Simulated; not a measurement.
# C2H8ClNO2Zr: a spread of methods and bases, part 2 of 2

Gaussian basis; the settings change from run to run.

### Step 9. CCSD/def2-SVPD

Set apart from the defaults: charge +1, multiplicity 2, restricted open-shell orbitals, coordinates scaled by 1.25.

Input file in.yaml:

```yaml
crystal:
  periodic: [false, false, false]
  atoms:
    - {symbol: C, position_ang: [-1.143569, -3.347638, -0.738234]}
    - {symbol: O, position_ang: [-0.477485, -1.752884, -0.918318]}
    - {symbol: Zr, position_ang: [0.198097, 0.532726, -0.979811]}
    - {symbol: N, position_ang: [2.689602, 0.566740, -1.463601]}
    - {symbol: Cl, position_ang: [-1.325237, 1.911345, -3.155530]}
    - {symbol: O, position_ang: [-0.143851, 1.730068, 1.053264]}
    - {symbol: C, position_ang: [-0.574244, 2.486599, 2.557096]}
    - {symbol: H, position_ang: [-2.097045, -3.575122, -1.692824]}
    - {symbol: H, position_ang: [-1.718626, -3.497929, 0.494595]}
    - {symbol: H, position_ang: [-0.160843, -4.290212, -0.874192]}
    - {symbol: H, position_ang: [3.498092, 1.465851, -1.097604]}
    - {symbol: H, position_ang: [3.328181, -0.320143, -2.097355]}
    - {symbol: H, position_ang: [-1.256605, 3.649742, 2.325262]}
    - {symbol: H, position_ang: [0.550310, 2.780091, 3.279781]}
    - {symbol: H, position_ang: [-1.366791, 1.660739, 3.307495]}
basis:
  gaussian: {orbitals: def2-SVPD}
total_charge: 1
magnetization: {spin_polarized: false, initial_magnetization: 1}
hamiltonian: {xc: {name: HF}}
correlation: {method: ccsd}
```

Command:

```bash
dft run in.yaml --threads 2 --pin off --events-out ev --progress --plain --max-ram 32768MiB --backend cuda --devices 0, --max-vram 18GiB
```

Log (excerpt; [...] marks lines left out):

```text
Functional definition: HF
  name "HF"
  cite "Fock, Z. Phys. 61, 126 (1930) doi:10.1007/BF01340294"
  parent pbe
[...]
2252 factors; integrals over basis functions are off by at most 7.7e-4 eV
[...]
mean field -21485.77900149 eV, -789.5878147207 hartree, gradient 1.6e-6 eV, S^2 0.750000; 3 other end points of the search recorded, 0 dependent functions left out
[...]
determinant -21485.77900149 eV, -789.5878147207 hartree, with singles and doubles -21523.36376011 eV, -790.9690291240 hartree
determinant -21483.67289211 eV, -789.5104166285 hartree, with singles and doubles -21521.97010711 eV, -790.9178133209 hartree
determinant -21483.39995009 eV, -789.5003861942 hartree, with singles and doubles -21522.51988577 eV, -790.9380173140 hartree
unrestricted determinant -21487.27466631 eV, -789.6427793892 hartree, S^2 2.5798
10 core orbitals not correlated: weight in the atoms' cores, before any rotation towards them, 1.000 or more for the frozen orbitals, at most 0.000 for the correlated occupied ones
reference -21485.77900149 eV, -789.5878147207 hartree; 26, 25 occupied and 195, 196 virtual orbitals, 2252 factors
second order -36.18229944 eV of doubles, -0.08582139 eV of singles
cycle   1  -37.43110935 eV  change   -6.0e-1 eV  update   4.8e-2
[...]
cycle  16  -37.51520935 eV  change   -2.3e-5 eV  update   4.4e-5
WARN: the results are in doubt because among natural orbitals full CI differs from the method by -0.186 eV
Total energy: -21523.29421084 eV, -790.9664732354 hartree
In doubt: among natural orbitals full CI differs from the method by -0.186 eV
```

It took 64 s on 1 × H100 (card shared with other runs) with 2 threads of AMD EPYC 7R13, shared host; peak host memory 1.9 GiB.

T1 0.042. The log holds a warning on this run.

### Step 10. revPBE/ANO-RCC-VTZP

Set apart from the defaults: D4 dispersion.

Input file in.yaml:

```yaml
crystal:
  periodic: [false, false, false]
  atoms:
    - {symbol: C, position_ang: [-0.914855, -2.678111, -0.590588]}
    - {symbol: O, position_ang: [-0.381988, -1.402307, -0.734654]}
    - {symbol: Zr, position_ang: [0.158477, 0.426181, -0.783848]}
    - {symbol: N, position_ang: [2.151682, 0.453392, -1.170881]}
    - {symbol: Cl, position_ang: [-1.060189, 1.529076, -2.524424]}
    - {symbol: O, position_ang: [-0.115081, 1.384054, 0.842611]}
    - {symbol: C, position_ang: [-0.459395, 1.989279, 2.045677]}
    - {symbol: H, position_ang: [-1.677636, -2.860097, -1.354259]}
    - {symbol: H, position_ang: [-1.374901, -2.798343, 0.395676]}
    - {symbol: H, position_ang: [-0.128674, -3.432169, -0.699353]}
    - {symbol: H, position_ang: [2.798474, 1.172681, -0.878084]}
    - {symbol: H, position_ang: [2.662545, -0.256115, -1.677884]}
    - {symbol: H, position_ang: [-1.005284, 2.919794, 1.860210]}
    - {symbol: H, position_ang: [0.440248, 2.224073, 2.623825]}
    - {symbol: H, position_ang: [-1.093432, 1.328591, 2.645996]}
basis:
  gaussian: {orbitals: ANO-RCC-VTZP}
hamiltonian: {xc: {name: revPBE}, dispersion: d4}
output: {forces: true}
```

The command is unchanged.

Log (excerpt; [...] marks lines left out):

```text
Functional definition: revPBE
  name "revPBE"
  cite "Zhang & Yang, Phys. Rev. Lett. 80, 890 (1998) doi:10.1103/PhysRevLett.80.890"
  cite "Perdew, Burke & Ernzerhof, Phys. Rev. Lett. 77, 3865 (1996) doi:10.1103/PhysRevLett.77.3865"
[...]
2453 factors; their error is unknown
[...]
mean field -118271.88528861 eV, -4346.4116167931 hartree, gradient 3.7e-5 eV, S^2 0.000000; 0 other end points of the search recorded, 0 dependent functions left out
[...]
reference -118271.88542624 eV, -4346.4116218509 hartree; 50, 50 occupied and 314, 314 virtual orbitals, 2453 factors
Total energy: -118272.76354456 eV, -4346.4438921041 hartree
Relativity: scalar
Atom 0 at    -0.914855    -2.678111    -0.590588 Å, force    -0.136252    -0.305734     0.044342 eV/Å
Atom 1 at    -0.381988    -1.402307    -0.734654 Å, force     0.167285     0.242081    -0.075695 eV/Å
[...]
Atom 5 at    -0.115081     1.384054     0.842611 Å, force     0.134065    -0.084992    -0.257847 eV/Å
Atom 6 at    -0.459395     1.989279     2.045677 Å, force    -0.093626     0.138678     0.294440 eV/Å
Atom 7 at    -1.677636    -2.860097    -1.354259 Å, force    -0.184709    -0.062123    -0.175251 eV/Å
Atom 8 at    -1.374901    -2.798343     0.395676 Å, force    -0.117294    -0.051063     0.230430 eV/Å
Atom 9 at    -0.128674    -3.432169    -0.699353 Å, force     0.174681    -0.195803    -0.023705 eV/Å
Atom 10 at     2.798474     1.172681    -0.878084 Å, force     0.251927     0.237533     0.091641 eV/Å
Atom 11 at     2.662545    -0.256115    -1.677884 Å, force     0.206982    -0.235670    -0.173151 eV/Å
Atom 12 at    -1.005284     2.919794     1.860210 Å, force    -0.130824     0.223521    -0.023654 eV/Å
Atom 13 at     0.440248     2.224073     2.623825 Å, force     0.202234     0.065092     0.152143 eV/Å
Atom 14 at    -1.093432     1.328591     2.645996 Å, force    -0.152139    -0.140437     0.160462 eV/Å
Dipole moment:     0.264267    -0.362677     0.598604 e Å
```

It took 13 s on 1 × H100 (card shared with other runs) with 2 threads of AMD EPYC 7R13, shared host; peak host memory 1.2 GiB.

Largest force 0.358 eV/Å, dipole 3.59 D.

### Step 11. The runs in one table

```tsv
level	charge	multiplicity	geometry	functions	energy (eV)	time
SPW92/def2-mTZVPP	0	1	relaxed	210	-21533.709	29 s
B3LYP/def2-TZVPP	0	1	relaxed	365	-21603.823	21 s
wB97X-V/x2c-TZVPPall	0	1	relaxed	388	-118271.769	22 s
SVWN5/def2-TZVPP	0	1	shaken	365	-21495.678	23 s
r2SCAN/ANO-RCC-VTZP	0	1	scaled	364	-118275.393	3 min
r2SCAN0/def2-SVP	1	2	relaxed	159	-21572.866	27 s
wB97/def2-SVP	0	1	relaxed	159	-21586.728	17 s
CCSD/def2-SVPD	1	2	scaled	231	-21523.294	64 s
revPBE/ANO-RCC-VTZP	0	1	relaxed	364	-118272.764	13 s
```

### Step 12. Outcome

This closing draws on all 2 parts.

| quantity | value |
| --- | --- |
| runs | 9 |
| quickest | revPBE/ANO-RCC-VTZP, 13 s |
| slowest | r2SCAN/ANO-RCC-VTZP, 3 min |
| spread of total energies, same state and geometry | 96739.1 eV |
| dipole, same state and geometry | 3.58 to 3.84 D |

**Reading.** r2SCAN/ANO-RCC-VTZP took 15 times as long as revPBE/ANO-RCC-VTZP. The jobs differ in tasks and options as well as level. The totals spread over 96739 eV; they can't be compared across methods or bases. Some of these runs are scalar-relativistic and others not, which shifts the totals of all-electron atoms past neon by eV; core potentials, where a basis has them, take the core out of the total altogether. At the PBE0-D4/def2-TZVP geometry and in the same state, runs without warnings or point charges leave forces up to 0.52 eV/Å (SPW92/def2-mTZVPP), against 2.1 eV/Å where the atoms were moved. At that geometry and state the dipole changes by 7 % between the lowest and highest value.
